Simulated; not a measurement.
# ZrF: from a guess to a relaxed structure, part 2 of 2

Where does this trial cell of ZrF go when cell and atoms are let free?

DFT PBE, scalar-relativistic, plane waves, PAW.

## 4. Spin check on a coarse mesh

input.yaml reads:

```yaml
crystal:
  lattice:
    - [0.0, 2.4568801908, 2.4568801908]
    - [2.4568801908, 0.0, 2.4568801908]
    - [2.4568801908, 2.4568801908, 0.0]
  atoms:
    - { symbol: Zr, position: [0.5, 0.5, 0.5], spin: 1.0 }
    - { symbol: F, position: [0.0, 0.0, 0.0] }
basis:
  ecutwfc: 420
kpoints:
  mp_grid: { grid: [6, 6, 6] }
hamiltonian:
  xc: pbe
scf:
  occupations: { method: gaussian, width: 0.1 }
  lower_state_search: "off"
output:
  forces: true
  stress: true
  eigenvalues: true
  populations: true
magnetization:
  spin_polarized: true
```

Command:

```console
$ dft run input.yaml --threads 1 --pin off --max-ram 2560MiB --backend cpu --events-out ev --progress --plain --runs-dir out
```

The log of the run (excerpt; [...] marks lines left out):

```text
[...]
SCF converged after 15 iterations
Magnetization: -0.0000 μB (9.5000 up, 9.5000 down)
Absolute magnetization: 0.0000 μB (∫|ρ↑−ρ↓|, with the PAW one-centre terms)
Spin contamination: 0.0000 ħ² per cell (⟨S²⟩ above its minimum at these occupations)
Per-site moments (μB) at R_I (Å): [(-3.8636018497096245e-7, 1.013463078705), (-1.9822181499553908e-7, 1.013463078705)]
Free energy (F): -4992.002613 eV
[...]
E sigma→0 (E₀):  -4991.998510 eV
Entropy (-TS):   -0.008206 eV (-4.103 meV/atom)
Fermi energy:    14.534630 eV
[...]
--- Forces (eV/Å), atoms counted from 1 ---
  atom   1  Zr     0.00000000    -0.00000000    -0.00000000
  atom   2  F     -0.00000000     0.00000000     0.00000000
[...]
--- Stress (GPa, compression-positive) ---
        0.295028       0.000000       0.000000
        0.000000       0.295028       0.000000
        0.000000      -0.000000       0.295028
  P = ⅓ Tr σ = 0.2950 GPa (2.950 kbar)
--- Band table (eV; the first three rows and the last of 32) ---
  k-point 0 ↑: bands = ["-35.6986", "-13.4987", "-13.4987", "-13.4987", "-12.4443", "6.3960", "6.3960", "6.3960", "11.4519", "13.9147", "13.9147", "13.9147", "15.5426", "15.5426", "22.8665", "32.9573", "32.9573", "32.9573"]
[...]
--- Löwdin populations: 2 sites ---
  site symbol       q [e]    m [muB]
     0     Zr     11.5162    -0.0000
     1      F      7.4128    -0.0000
  spilling = 0.003735 (of n_electrons = 19.000000)
```

It took 3.5 s on 1 thread of Intel Xeon Platinum 8259CL at 2.50GHz (Skylake/Cascade Lake), shared host; peak memory 0.34 GiB.

Site by site:

```csv
atom,Löwdin electrons
Zr1,11.52
F2,7.41
```

The same cell is solved with trial moments on Zr. The largest site moment that stays is 0.00 μB and the cell's total 0.00 μB. The workflow keeps spin only above 0.25 μB on a site, so the next run goes without spin.

## 5. Final relaxation

The end of the coarse run is made exact in the group found at a tolerance of 0.06 Å and reduced to its primitive cell.

input.yaml reads:

```yaml
crystal:
  lattice:
    - [0.0, 2.4568801908, 2.4568801908]
    - [2.4568801908, 0.0, 2.4568801908]
    - [2.4568801908, 2.4568801908, 0.0]
  atoms:
    - { symbol: Zr, position: [0.5, 0.5, 0.5] }
    - { symbol: F, position: [0.0, 0.0, 0.0] }
basis:
  ecutwfc: 420
kpoints:
  mp_grid: { grid: [20, 20, 20] }
hamiltonian:
  xc: pbe
scf:
  occupations: { method: gaussian, width: 0.1 }
output:
  forces: true
  stress: true
  eigenvalues: true
  write_density: true
  write_potential: true
  elf: true
  volumetric_format: npy
relax:
  adjacent_minimum: "off"
  f_tol: 0.01
  max_steps: 80
  cell: { stress_tol: 0.05 }
```

Command:

```console
$ dft run input.yaml --threads 1 --pin off --max-ram 2560MiB --backend cpu --events-out ev --progress --plain --runs-dir out
```

The log of the run (excerpt; [...] marks lines left out):

```text
Warning: RAYON_NUM_THREADS=1 ignored (pool sized by the plan → 1); use --threads N
[...]
[... 4 set-up lines as earlier in the session ...]
[...]
Crystal: 2 atoms, lattice volume = 29.661 Å³
Basis set: ecut = 420 eV, 561 PW (Γ), exchange–correlation on 48×48×48 points (8 copies of the dense FFT grid, shifted against one another)
Bands: 14, of which v1, the nominal top of the filled ones, is band 10 counted from 1 (9 counted from 0)
[... 1 set-up line as earlier in the session ...]
Space group: Fm-3m (ITA 225), of the structure as read, at distance tolerance 3.1e-5 Å
k-points: 256 of 8000
[...]
SCF iter   1: F=—  HF=-4991.992242 eV  |F-HF|=—  |Δ(HF+E_count)|=         —  Δρ=1.20e-2  dr2=4.44e-2  ethr=1.77e-3  ⟨swp⟩=5.0  Hψ=16961  notcnv=0
[...]
--- Stress (GPa, compression-positive) ---
        0.038186       0.000000      -0.000000
       -0.000000       0.038186       0.000000
       -0.000000       0.000000       0.038186
  P = ⅓ Tr σ = 0.0382 GPa (0.382 kbar)
--- Band table (eV; the first three rows and the last of 256) ---
  k-point 0: bands = ["-35.8576", "-13.6577", "-13.6577", "-13.6577", "-12.4971", "6.3359", "6.3359", "6.3359", "11.3259", "13.7927", "13.7927", "13.7927", "15.4032", "15.4032"]
[...]
--- Relaxed structure (3 steps of the walk, 3 accepted, 1 SCFs on fresh bases) ---
  F+E_penalty+E_count = -4991.98213616 eV   max|allowed force component| = 1.078e-29 eV/Å   (the final SCF, on the basis selected at the relaxed cell)
  cell:  # Å, volume = 29.8614 Å³
    - [-3.8215290246716945e-35, 2.4624081055452303, 2.4624081055452303]
    - [2.4624081055452303, 9.967821539351997e-34, 2.4624081055452303]
    - [2.4624081055452303, 2.4624081055452303, 6.687675793175474e-35]
  atoms:
    - { symbol: Zr, position: [0.5, 0.5, 0.5] }
    - { symbol: F, position: [-3.4295296686556393e-35, 5.06263903468507e-35, 2.4496640490379073e-35] }
```

It took 40 s on 1 thread of Intel Xeon Platinum 8259CL at 2.50GHz (Skylake/Cascade Lake), shared host; peak memory 0.46 GiB.

The steps of the relaxation:

| step | E - E(step 1) (eV/cell) | largest force component (eV/Å) | pressure (GPa) | volume (Å³) |
| --- | --- | --- | --- | --- |
| 1 | 0.0000 | 0.0000 | 0.72 | 29.66 |
| 2 | 0.0004 | 0.0000 | -0.29 | 29.94 |
| 3 | 0.0001 | 0.0000 | 0.00 | 29.86 |
| 4 | -0.0005 | 0.0000 | 0.04 | 29.86 |

Step 1 is the start. Step 4 repeats the geometry before it on a plane-wave basis chosen anew for that cell, so its energy need not be comparable with the rows above. The walk judges its steps with a correction for the finite basis (Pulay term) that this column leaves out, so accepted steps can climb here and lower ones be refused.

Lengths and angles in the start's conventional setting:

|  | before | after | change |
| --- | --- | --- | --- |
| a (Å) | 4.914 | 4.925 | +0.2 % |
| b (Å) | 4.914 | 4.925 | +0.2 % |
| c (Å) | 4.914 | 4.925 | +0.2 % |
| volume (Å³/atom) | 14.83 | 14.93 | +0.7 % |
| shortest distance (Å) | 2.457 | 2.462 | +0.2 % |
| space group (0.01 Å) | Fm-3m | Fm-3m | same |

The run keeps the 48 symmetry operations of the start, so it could not have lowered the symmetry.

The maps below are laid out on this run's own conventional cell (a, b, c = 4.925, 4.925, 4.925 Å).

Density in a lattice plane of the grid's cell (edges 4.92 and 4.92 Å, at 0.000 of the third edge), which holds Zr and F.

Ten even steps from ' ' (0.13 e/Å³) to '@' (14.06 e/Å³):
```
##++::..          ..::::::::::..          ..::++
::::..            ....::::::....            ..::
                      ......                    
                                                
                                                
                                                
....                                          ..
::::....            ..::::::..            ....::
::::::..          ..::++##++::..          ..::::
..::::..          ..==%%@@%%==..          ..::::
::::::..          ..::++##++::..          ..::::
::::....            ..::::::..            ....::
....                                          ..
                                                
                                                
                                                
                      ......                    
::::..            ....::::::....            ..::
##++::..          ..::::::::::..          ..::++
@@%%==..          ..::::..::::..          ..==%%
```
Columns run along the first of these edges and rows up along the second, over one cell in 24 and 20 even steps from the bottom left corner. Atoms in the plane (fractional): Zr at (0.00, 0.50), Zr at (0.50, 0.00), F at (0.00, 0.00), F at (0.50, 0.50).

ELF in the same plane.

Ten even steps from '0' (0.00) to '9' (0.80):
```
789962026995369962026998
999741025899899852014799
986421113678887631112468
332111111222322211111123
000111211100000111211100
322211111123332111111222
887631112468986421113678
899852014799999741025899
359962026998789962026996
027962027997579972026972
369962026998789962026995
899852014799999741025899
887631112468986421113678
322211111123332111111222
000111211100000111211100
332111111222322211111123
986421113678887631112468
999741025899899852014799
789962026996359962026998
579972026972027962027997
```
Columns run along the first of these edges and rows up along the second, over one cell in 24 and 20 even steps from the bottom left corner. Atoms in the plane (fractional): Zr at (0.00, 0.50), Zr at (0.50, 0.00), F at (0.00, 0.00), F at (0.50, 0.50).

Both are smooth fields of the valence electrons: close to the nuclei they are not physical.

The highest ELF values outside the cores: 0.81 in the shell around F, 0.6 Å from F; 0.70 between the atoms, 2.0 Å from Zr.

## 6. Summary of results

This closing draws on all 2 parts. Changes of volume or cell count from the first structure of part 1.

| quantity | value |
| --- | --- |
| symmetry at the end (tolerance 0.05 Å) | space group Fm-3m (No. 225) |
| conventional cell | a = 4.925 Å, b = 4.925 Å, c = 4.925 Å, α = 90.00°, β = 90.00°, γ = 90.00° |
| volume | 14.93 Å³/atom |
| energy over the elements (uncorrected; H, N, O, F and Cl as molecules) | -1.27 eV/atom |
| gap on the mesh | none (metal) |

In words: The space group Fm-3m (No. 225) is kept, and the volume per atom grows by 18.2 % from the first guess. A negative formation energy is needed for stability but isn't enough; other structures and compounds were not set against it here. No finished test with a distortion of lower symmetry is shown, so the end may be a saddle point. A spin-polarised run here lost its starting moments, which speaks against magnetism, though one start doesn't rule it out. Other magnetic orders were not searched.
